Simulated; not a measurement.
# LiNbO2: Sn on a Nb site, part 2 of 4

Aim: put Sn on a Nb site into a supercell of LiNbO2 (P6_3/mmc host), relax it, and see where its spin, its levels and any extra charge sit.

DFT PBE, scalar-relativistic, plane waves, PAW. Earlier steps stand in the parts before.

## Step 3: Relaxing the defect cell

Atoms within 3.2 Å of the site are nudged at random by about 0.03 Å, and the nearest get small starting moments, so that symmetry and spin can break.

File input.yaml:

```yaml
crystal:
  lattice:
    - [5.842, 0.0, 0.0]
    - [-2.921, 5.05932, 0.0]
    - [0.0, 0.0, 10.459]
  atoms:
    - { symbol: Li, position: [0.0059557234, 0.0053207258, 0.001575751] }
    - { symbol: Li, position: [-0.0019531732, 0.4985252718, -0.0049418457] }
    - { symbol: Li, position: [0.5, 0.0, 0.0] }
    - { symbol: Li, position: [0.4969284275, 0.499459283, 0.0019835303] }
    - { symbol: Li, position: [0.0009696313, 0.0068129602, 0.4999608109] }
    - { symbol: Li, position: [0.000125209, 0.4999979225, 0.5006683579] }
    - { symbol: Li, position: [0.5, 0.0, 0.5] }
    - { symbol: Li, position: [0.5010554431, 0.5076770819, 0.5054914784] }
    - { symbol: Sn, position: [0.1668309722, 0.3273348233, 0.7487968605], spin: 0.5 }
    - { symbol: Nb, position: [0.1653990961, 0.8217966047, 0.7538865756] }
    - { symbol: Nb, position: [0.6639187679, 0.3293709414, 0.7503579283] }
    - { symbol: Nb, position: [0.665794061, 0.8318249576, 0.749233523] }
    - { symbol: Nb, position: [0.333333, 0.166667, 0.25] }
    - { symbol: Nb, position: [0.333333, 0.666667, 0.25] }
    - { symbol: Nb, position: [0.833333, 0.166667, 0.25] }
    - { symbol: Nb, position: [0.833333, 0.666667, 0.25] }
    - { symbol: O, position: [0.166667, 0.333333, 0.1285] }
    - { symbol: O, position: [0.166667, 0.833333, 0.1285] }
    - { symbol: O, position: [0.666667, 0.333333, 0.1285] }
    - { symbol: O, position: [0.666667, 0.833333, 0.1285] }
    - { symbol: O, position: [0.3322449214, 0.1735919519, 0.6302363137], spin: 0.5 }
    - { symbol: O, position: [0.3277643962, 0.6669052243, 0.6287709458], spin: 0.5 }
    - { symbol: O, position: [0.8287813137, 0.1653883724, 0.6259656662], spin: 0.5 }
    - { symbol: O, position: [0.833333, 0.666667, 0.6285] }
    - { symbol: O, position: [0.166667, 0.333333, 0.3715] }
    - { symbol: O, position: [0.166667, 0.833333, 0.3715] }
    - { symbol: O, position: [0.666667, 0.333333, 0.3715] }
    - { symbol: O, position: [0.666667, 0.833333, 0.3715] }
    - { symbol: O, position: [0.3359961576, 0.1646387532, 0.871699152], spin: 0.5 }
    - { symbol: O, position: [0.3355306415, 0.6609372584, 0.8710643524], spin: 0.5 }
    - { symbol: O, position: [0.8331180048, 0.1663197034, 0.8719533547], spin: 0.5 }
    - { symbol: O, position: [0.833333, 0.666667, 0.8715] }
magnetization:
  spin_polarized: true
basis:
  ecutwfc: 420
  fft_grid_basis: typed
kpoints:
  mp_grid: { grid: [3, 3, 1] }
hamiltonian:
  xc: pbe
  pseudopotentials: { kind: paw }
scf:
  occupations: { method: gaussian, width: 0.05 }
output:
  forces: true
  stress: false
  eigenvalues: false
  bader: false
  write_density: false
  volumetric_format: npy
  populations: true
relax:
  adjacent_minimum: "off"
  max_steps: 30
  f_tol: 0.05
```

Run with:

```console
$ dft run input.yaml --threads 4 --pin off --max-ram 10240MiB --backend cpu --events-out ev --progress --plain --runs-dir out
```

The program printed:

```text
settings of this run that can trade accuracy for cost: output.eigenvalues: false. Do not mix this run's numbers with those of runs without the same settings; the input reference describes each key
Warning: RAYON_NUM_THREADS=4 ignored (pool sized by the plan → 4); use --threads N
Engine: dft, x86_64-unknown-linux-gnu
Pseudopotentials: kind: paw
Pseudopotential: Li, paw, valence charge 3, recommended cutoff 420 eV (normal), Li.paw
Pseudopotential: Sn, paw, valence charge 14, recommended cutoff 420 eV (normal), Sn.paw
Pseudopotential: Nb, paw, valence charge 13, recommended cutoff 420 eV (normal), Nb.paw
Pseudopotential: O, paw, valence charge 6, recommended cutoff 420 eV (normal), O.paw
Functional definition: PBE
  parameter kappa = 0.804
  parameter beta = 0.06672455060314922
  exchange = pbe_x(kappa = kappa, mu = beta*pi^2/3)
  correlation = pbe_c(beta = beta)
Crystal: 32 atoms, lattice volume = 309.132 Å³
Basis set: ecut = 420 eV, 6035 PW (Γ), exchange–correlation on 80×80×144 points (8 copies of the dense FFT grid, shifted against one another)
Bands: 147, of which v1, the nominal top of the filled ones, is band 113 counted from 1 (112 counted from 0)
Symmetry: 1 space group operations
Space group: P1 (ITA 1), of the structure as read, at distance tolerance 6.8e-5 Å
Magnetic group: BNS 1.1 (UNI 1), of the structure as read, at distance tolerance 6.8e-5 Å
k-points: 5 of 9 (time reversal used)
Non-local potential: Li, projectors of the file, l = 0: 3, l = 1: 2, l = 2: 1
Non-local potential: Sn, projectors of the file, l = 0: 2, l = 1: 2, l = 2: 2, l = 3: 2
Non-local potential: Nb, projectors of the file, l = 0: 3, l = 1: 2, l = 2: 2, l = 3: 1
Non-local potential: O, projectors of the file, l = 0: 2, l = 1: 2, l = 2: 1
PAW form: soft (Blöchl's): semilocal exchange-correlation on the pseudo side does not see the compensation charge
PAW one-centre angular grid: Li, 110 points (default); XC on 64 Gauss nodes
PAW one-centre angular grid: Sn, 590 points (default); XC on 64 Gauss nodes
PAW one-centre angular grid: Nb, 590 points (default); XC on 64 Gauss nodes
PAW one-centre angular grid: O, 110 points (default); XC on 64 Gauss nodes
Initial density: superposition of atomic densities (chi_scale 0.1, normalization cell, long waves kept (reshape's long-wave potential 0.28 eV rms))
Starting moments: Σ|m| = 3.5 μB on 7 of 32 sites
Initial wavefunctions: pseudopotential atomic-orbital guess
Functional: x = pbe(κ = 0.804, μ = 0.2195149727645171), c = pbe(β = 0.06672455060314922)
SCF iter   1: F=—  HF=-48626.385305 eV  |F-HF|=—  |Δ(HF+E_count)|=         —  Δρ=4.21e-2 (↑4.21e-2 ↓2.87e-2)  dr2=1.41e1  dr2_m=8.03e-1  M=0.514 μB ∫|m|=0.824 μB  β_m=0.30  ethr=3.10e-3  ⟨swp⟩=5.9  Hψ=5956  notcnv=0  defer=36
Mixer restart at iter 1: flushing history
preconditioner: auto → Kerker (q_TF=auto, 2.588 Å⁻¹)  [metal: Δε(μ)=0.039 eV  Ē_g=12.615 eV  σ=0.050 eV  W_gap=0.41  n_scr=98 (ndim 8)  ℏωp=26.1 eV  f_vac=0.000  D(μ)=6.41/eV (n_scr^D=36)]
spin=Collinear: Kerker preconditioning applied to the charge; magnetization (m = ρ↑ − ρ↓) channel mixes plain (no charge-response kernel on spin).
SCF iter   2: F=—  HF=-48627.198384 eV  |F-HF|=—  |Δ(HF+E_count)|=   8.13e-1  Δρ=2.60e-2 (↑2.60e-2 ↓2.24e-2)  dr2=5.96e0  dr2_m=4.86e-1  M=0.333 μB ∫|m|=0.645 μB  β_m=0.53  ethr=3.10e-3  ⟨swp⟩=2.0  Hψ=1747  notcnv=0  defer=175
SCF iter   3: F=—  HF=-48634.732065 eV  |F-HF|=—  |Δ(HF+E_count)|=    7.53e0  Δρ=1.19e-2 (↑8.45e-3 ↓1.19e-2)  dr2=1.56e0  dr2_m=5.03e-2  M=0.333 μB ∫|m|=0.424 μB  β_m=0.77  ethr=2.65e-3  ⟨swp⟩=2.0  Hψ=1543  notcnv=0  defer=263
SCF iter   4: F=—  HF=-48636.036883 eV  |F-HF|=—  |Δ(HF+E_count)|=    1.30e0  Δρ=3.03e-3 (↑3.03e-3 ↓2.73e-3)  dr2=3.41e-1  dr2_m=1.28e-3  M=0.331 μB ∫|m|=0.352 μB  β_m=0.88  ethr=6.94e-4  ⟨swp⟩=2.1  Hψ=2394  notcnv=0  defer=283
SCF iter   5: F=—  HF=-48636.024049 eV  |F-HF|=—  |Δ(HF+E_count)|=   1.28e-2  Δρ=2.26e-3 (↑2.24e-3 ↓2.26e-3)  dr2=2.03e-1  dr2_m=6.54e-5  M=0.323 μB ∫|m|=0.333 μB  β_m=0.82  ethr=1.52e-4  ⟨swp⟩=2.1  Hψ=1976  notcnv=0  defer=283
SCF iter   6: F=—  HF=-48636.005931 eV  |F-HF|=—  |Δ(HF+E_count)|=         —  Δρ=1.17e-3 (↑1.05e-3 ↓1.17e-3)  dr2=1.07e-1  dr2_m=1.29e-4  M=0.323 μB ∫|m|=0.332 μB  β_m=0.82  ethr=9.04e-5  ⟨swp⟩=2.2  Hψ=1779  notcnv=0  defer=278
SCF iter   7: F=—  HF=-48635.993833 eV  |F-HF|=—  |Δ(HF+E_count)|=   1.21e-2  Δρ=6.84e-4 (↑6.40e-4 ↓6.84e-4)  dr2=7.29e-2  dr2_m=5.16e-5  M=0.324 μB ∫|m|=0.332 μB  β_m=0.45  ethr=4.76e-5  ⟨swp⟩=1.1  Hψ=1494  notcnv=0  defer=278
SCF iter   8: F=—  HF=-48635.980194 eV  |F-HF|=—  |Δ(HF+E_count)|=   1.36e-2  Δρ=6.09e-4 (↑6.09e-4 ↓5.50e-4)  dr2=3.90e-2  dr2_m=9.33e-5  M=0.335 μB ∫|m|=0.342 μB  β_m=0.72  ethr=3.24e-5  ⟨swp⟩=1.8  Hψ=1479  notcnv=0  defer=279
SCF iter   9: F=—  HF=-48635.973345 eV  |F-HF|=—  |Δ(HF+E_count)|=   6.85e-3  Δρ=1.02e-3 (↑1.02e-3 ↓6.64e-4)  dr2=1.61e-2  dr2_m=8.68e-4  M=0.479 μB ∫|m|=0.485 μB  β_m=0.89  ethr=1.73e-5  ⟨swp⟩=2.3  Hψ=1941  notcnv=0  defer=279
SCF iter  10: F=—  HF=-48635.973131 eV  |F-HF|=—  |Δ(HF+E_count)|=   2.14e-4  Δρ=3.20e-4 (↑3.20e-4 ↓3.07e-4)  dr2=3.83e-3  dr2_m=1.68e-5  M=0.441 μB ∫|m|=0.451 μB  β_m=0.83  ethr=7.16e-6  ⟨swp⟩=2.0  Hψ=1728  notcnv=0  defer=264
SCF iter  11: F=—  HF=-48635.972992 eV  |F-HF|=—  |Δ(HF+E_count)|=   1.39e-4  Δρ=2.33e-4 (↑2.33e-4 ↓1.45e-4)  dr2=2.80e-3  dr2_m=2.61e-5  M=0.448 μB ∫|m|=0.459 μB  β_m=0.76  ethr=1.70e-6  ⟨swp⟩=1.2  Hψ=1472  notcnv=0  defer=264
SCF iter  12: F=—  HF=-48635.972746 eV  |F-HF|=—  |Δ(HF+E_count)|=   2.46e-4  Δρ=1.15e-4 (↑1.15e-4 ↓7.88e-5)  dr2=6.15e-4  dr2_m=6.01e-6  M=0.467 μB ∫|m|=0.478 μB  β_m=0.78  ethr=1.25e-6  ⟨swp⟩=1.0  Hψ=1470  notcnv=0  defer=264
SCF iter  13: F=—  HF=-48635.972684 eV  |F-HF|=—  |Δ(HF+E_count)|=   6.14e-5  Δρ=4.73e-5 (↑4.73e-5 ↓3.55e-5)  dr2=8.81e-5  dr2_m=1.46e-6  M=0.475 μB ∫|m|=0.487 μB  β_m=0.82  ethr=2.73e-7  ⟨swp⟩=1.0  Hψ=1470  notcnv=0  defer=264
SCF iter  14: F=—  HF=-48635.972676 eV  |F-HF|=—  |Δ(HF+E_count)|=   8.43e-6  Δρ=8.93e-6 (↑8.63e-6 ↓8.93e-6)  dr2=2.33e-6  dr2_m=3.19e-8  M=0.479 μB ∫|m|=0.491 μB  β_m=0.87  ethr=3.92e-8  ⟨swp⟩=1.3  Hψ=1473  notcnv=0  defer=264
SCF iter  15: F=-48635.972676 eV  HF=-48635.972676 eV  |F-HF|=5.73e-7  |Δ(HF+E_count)|=   9.83e-8  Δρ=5.92e-6 (↑5.92e-6 ↓4.59e-6)  dr2=6.97e-7  dr2_m=1.63e-8  M=0.480 μB ∫|m|=0.491 μB  ethr=1.03e-9  ⟨swp⟩=1.0  Hψ=3509  notcnv=0
SCF 1 converged in 15 iterations: F = -48635.972676 eV  dr2 = 6.97e-7
relax step   1: F+E_penalty+E_count = -48635.97267558 eV  Δ(F+E_penalty+E_count) = +0.000e0 eV  max|allowed force component| = 2.400e0 eV/Å  Δτ_max = 0.0000 Å  (15 SCF iters, dr2 threshold 6.25e-5 eV, accepted)
[... 16 lines left out ...]
relax step   2: F+E_penalty+E_count = -48637.18202430 eV  Δ(F+E_penalty+E_count) = -1.209e0 eV  max|allowed force component| = 6.311e-1 eV/Å  Δτ_max = 0.1138 Å  (8 SCF iters, dr2 threshold 1.00e-4 eV, accepted)
[... 15 lines left out ...]
relax step   3: F+E_penalty+E_count = -48637.40843165 eV  Δ(F+E_penalty+E_count) = -2.264e-1 eV  max|allowed force component| = 5.042e-1 eV/Å  Δτ_max = 0.1080 Å  (11 SCF iters, dr2 threshold 2.49e-5 eV, accepted)
[... 18 lines left out ...]
relax step   4: F+E_penalty+E_count = -48637.43739977 eV  Δ(F+E_penalty+E_count) = -2.897e-2 eV  max|allowed force component| = 4.257e-2 eV/Å  Δτ_max = 0.0291 Å  (11 SCF iters, dr2 threshold 1.76e-5 eV, accepted)
[... 13 lines left out ...]
relax step   5: F+E_penalty+E_count = -48637.43739996 eV  Δ(F+E_penalty+E_count) = -1.900e-7 eV  max|allowed force component| = 4.259e-2 eV/Å  Δτ_max = 0.0000 Å  (6 SCF iters, accepted)
SCF converged after 6 iterations
Magnetization: 0.4956 μB (112.7478 up, 112.2522 down)
Absolute magnetization: 0.5104 μB (∫|ρ↑−ρ↓|, with the PAW one-centre terms)
Spin contamination: 0.0009 ħ² per cell (⟨S²⟩ above its minimum at these occupations)
Per-site moments (μB) at R_I (Å): [(-0.00010909423158964782, 0.873043269949329), (-0.0001086745901066185, 0.8736698834346687), (0.001963840485996697, 0.8203279704089257), (-0.00010919163535532993, 0.8734583911239169), (-0.00010906539171583025, 0.8728420942622539), (-0.00010873090333377307, 0.8735751052336282), (0.001967040918313204, 0.8206461901117665), (-0.00010874026230702982, 0.8732386126929839), (0.02207699714747005, 0.9424584429246258), (0.029234916988259488, 0.8869080144697976), (0.027804277306772644, 0.8869447381393621), (0.030689189745259648, 0.8868074009251333), (0.0008935742523381717, 0.8810531961058962), (0.0009315338710621898, 0.8810418132972003), (0.0009140711008365753, 0.8810087558547788), (0.000859182797960843, 0.8777120324849425), (0.00038113878918317795, 0.8804259772264316), (0.00029152020510196333, 0.8777120324849425), (0.00029279522917989315, 0.8777700520296067), (0.0002904755653053555, 0.8777197313012877), (0.033882824585260755, 0.821449208394318), (0.03316008340859311, 0.8206461901117665), (0.03345691068321089, 0.820825571144299), (0.0007992798193825116, 0.8752063248886582), (0.0003810083191918026, 0.8806927206095635), (0.0002913103265048739, 0.8777179823604953), (0.000292726371317919, 0.8777439951684607), (0.00029057117075866447, 0.8777361882308088), (0.03387954768371109, 0.8213543881209838), (0.03315346339437957, 0.8203279704089257), (0.03350023260973947, 0.8213027836844484), (0.0007986954982201425, 0.8750466746825288)]
Free energy (F): -48637.437400 eV
Harris-Foulkes:  -48637.437400 eV  (|F-HF|=1.75e-9)
Internal energy: -48637.422403 eV  (E = F + TS)
E sigma→0 (E₀):  -48637.429901 eV
Entropy (-TS):   -0.014997 eV (-0.469 meV/atom)
Fermi energy:    12.772700 eV
--- Per-component energies (eV) ---
  E_band       = -1271.233187
  E_kinetic    = 5964.187319
  E_local      = -12767.137328  (includes V_loc(G=0)·N_el)
  E_nonlocal   = 1295.638703
  E_hartree    = 4623.482984
  E_xc         = -2896.996688
  E_vxc        = -3230.455644  (∫ρ·V_xc dr)
  E_paw        = -28347.138600  (= ΣΔE_a)
  E_vpaw       = -1780.471211  (= ΣTr[D̂ρ^β])
  E_aug_tail   = 0.039369  (compensation charges beyond the density's cutoff)
  E_ewald      = -16509.498162
  E_smearing   = -0.014997  (= −TS)
  E_closure    = -0.000000  (closes the sum)
  Σ components = -48637.437400   (vs F -48637.437400, Δ=0.00e0)
--- Forces (eV/Å), atoms counted from 1 ---
  atom   1  Li     0.00008550    -0.00124039    -0.00654688
  atom   2  Li    -0.00163898     0.00044197    -0.00534052
  atom   3  Li     0.00047219     0.00243178     0.03166293
  atom   4  Li     0.00279184     0.00032972    -0.00616120
  atom   5  Li     0.00111547    -0.00131556     0.00543981
  atom   6  Li    -0.00203613    -0.00014774     0.00492148
  atom   7  Li    -0.00103033     0.00077895    -0.03295696
  atom   8  Li     0.00170470    -0.00061213     0.00583897
  atom   9  Sn    -0.00324461    -0.00259326     0.00001738
  atom  10  Nb    -0.01890743    -0.02215977     0.00298610
  atom  11  Nb    -0.00312226     0.03888933     0.00129335
  atom  12  Nb     0.02313449    -0.01364533    -0.00583156
  atom  13  Nb    -0.03820430     0.02512891    -0.00095482
  atom  14  Nb     0.00036786    -0.04259294     0.00033616
  atom  15  Nb     0.03904191     0.02174639     0.00036393
  atom  16  Nb    -0.00246100    -0.00237250     0.00055994
  atom  17  O     -0.00110971     0.00033078    -0.03668149
  atom  18  O      0.01242223     0.00666808    -0.02171591
  atom  19  O      0.00206835    -0.01448900    -0.02108413
  atom  20  O     -0.01205118     0.00657898    -0.02370396
  atom  21  O     -0.01122510     0.00567174    -0.00842163
  atom  22  O     -0.00232712    -0.01853360    -0.01193600
  atom  23  O      0.01619409     0.00881467    -0.00335797
  atom  24  O      0.00101940     0.00313335     0.00193251
  atom  25  O      0.00008316     0.00018017     0.03751459
  atom  26  O      0.01221141     0.00806503     0.02265434
  atom  27  O      0.00012269    -0.01433507     0.02291231
  atom  28  O     -0.01260821     0.00538095     0.02385647
  atom  29  O     -0.01202171     0.01140449     0.00575732
  atom  30  O      0.00080300    -0.02496739     0.01063981
  atom  31  O      0.01006857     0.00856981     0.00750086
  atom  32  O     -0.00171874     0.00445964    -0.00149598
  max |Σ_I F_I| component: 7.44e-7 eV/Å
--- Relaxed structure (5 steps of the walk, 5 accepted, 0 SCFs on fresh bases) ---
  F+E_penalty+E_count = -48637.43739996 eV   max|allowed force component| = 4.259e-2 eV/Å
  atoms:
    - { symbol: Li, position: [-0.00034380528537973236, -0.00038101378450377507, -0.0005820433074700488] }
    - { symbol: Li, position: [-0.0002906450199747779, 0.4998285621986559, -0.0006208449729038119] }
    - { symbol: Li, position: [0.4996807828039386, -0.00031480470354008477, 0.0014704615672297841] }
    - { symbol: Li, position: [0.4997397288704494, 0.4998324114165165, -0.0005800715225348897] }
    - { symbol: Li, position: [-0.0004492319260632736, -0.00030603219045418473, 0.5010291486347302] }
    - { symbol: Li, position: [-0.00018542846092983734, 0.4999158023395375, 0.5010327333061361] }
    - { symbol: Li, position: [0.49976982630331107, -0.00022251967501170163, 0.49897990432673556] }
    - { symbol: Li, position: [0.49990131970257623, 0.49997324591002595, 0.5010140236749462] }
    - { symbol: Sn, position: [0.1665148419502509, 0.3333176301798589, 0.7502136473203422] }
    - { symbol: Nb, position: [0.16905240886822837, 0.8344212979738868, 0.7501934125510863] }
    - { symbol: Nb, position: [0.6651534693971116, 0.33037413545878447, 0.750209455097509] }
    - { symbol: Nb, position: [0.6650682960737626, 0.8344078083213102, 0.7502416611921211] }
    - { symbol: Nb, position: [0.3330816644474038, 0.16638110301842704, 0.2502115107538155] }
    - { symbol: Nb, position: [0.3330916407666343, 0.6664638433962359, 0.2502019556607868] }
    - { symbol: Nb, position: [0.8330131605202274, 0.16641765571309192, 0.25019435842878446] }
    - { symbol: Nb, position: [0.8330854375465768, 0.6664397399640895, 0.25019874486518573] }
    - { symbol: O, position: [0.16641911868566678, 0.33309219968941506, 0.12450858934099626] }
    - { symbol: O, position: [0.16504525614804505, 0.8324153178027694, 0.12528811343608331] }
    - { symbol: O, position: [0.6670393356305813, 0.33445812162027666, 0.12527975827218255] }
    - { symbol: O, position: [0.6670843792448837, 0.8324244115801877, 0.12530132157708013] }
    - { symbol: O, position: [0.3441302489251059, 0.15526282352877996, 0.6156067372169088] }
    - { symbol: O, position: [0.34449795544615125, 0.6890272498281088, 0.6155367557009093] }
    - { symbol: O, position: [0.8106414486565038, 0.15504702345142224, 0.6155288362814088] }
    - { symbol: O, position: [0.833014801771796, 0.6662935420345503, 0.6242501308145297] }
    - { symbol: O, position: [0.16639266627554958, 0.3330979840902808, 0.3758901716410993] }
    - { symbol: O, position: [0.16503475154128305, 0.8323846965698101, 0.37511815328473014] }
    - { symbol: O, position: [0.6670824396624242, 0.33446360377278717, 0.3751113074313497] }
    - { symbol: O, position: [0.6671100690639173, 0.8324535158520353, 0.37510025737762037] }
    - { symbol: O, position: [0.3440917139011926, 0.1551313724929544, 0.88482353855644] }
    - { symbol: O, position: [0.34448967635536326, 0.6891540420722868, 0.8848973284183947] }
    - { symbol: O, position: [0.810775899782932, 0.15506850436093111, 0.8848804619384504] }
    - { symbol: O, position: [0.83306036585048, 0.6662445615164931, 0.8761732361353158] }
--- Löwdin populations: 32 sites ---
  site symbol       q [e]    m [muB]
     0     Li      2.2592     0.0001
     1     Li      2.2592     0.0001
     2     Li      2.2683     0.0016
     3     Li      2.2592     0.0001
     4     Li      2.2592     0.0001
     5     Li      2.2592     0.0001
     6     Li      2.2683     0.0016
     7     Li      2.2592     0.0001
     8     Sn     12.9533     0.0378
     9     Nb     12.0929     0.0681
    10     Nb     12.0933     0.0651
    11     Nb     12.0926     0.0711
    12     Nb     12.1200     0.0017
    13     Nb     12.1201     0.0017
    14     Nb     12.1200     0.0017
    15     Nb     12.1145     0.0020
    16      O      6.7185     0.0003
    17      O      6.7114     0.0003
    18      O      6.7114     0.0003
    19      O      6.7114     0.0003
    20      O      6.7926     0.0388
    21      O      6.7931     0.0381
    22      O      6.7930     0.0384
    23      O      6.7325    -0.0001
    24      O      6.7184     0.0003
    25      O      6.7114     0.0003
    26      O      6.7113     0.0003
    27      O      6.7114     0.0003
    28      O      6.7927     0.0388
    29      O      6.7930     0.0381
    30      O      6.7929     0.0384
    31      O      6.7324    -0.0001
  spilling = 0.005662 (of n_electrons = 225.000000)
settings of this run that can trade accuracy for cost: output.eigenvalues: false. Do not mix this run's numbers with those of runs without the same settings; the input reference describes each key
```

Run time: 43 s. Hardware: 4 threads of Intel Xeon 6975P-C (Granite Rapids), shared host; peak memory 1.3 GiB.

| step | energy from step 1 (eV) | largest force component (eV/Å) |
| --- | --- | --- |
| 1 | 0.000 | 2.400 |
| 2 | -1.209 | 0.631 |
| 3 | -1.436 | 0.504 |
| 4 | -1.465 | 0.043 |
| 5 | -1.465 | 0.043 |

[end of part 2 of 4]
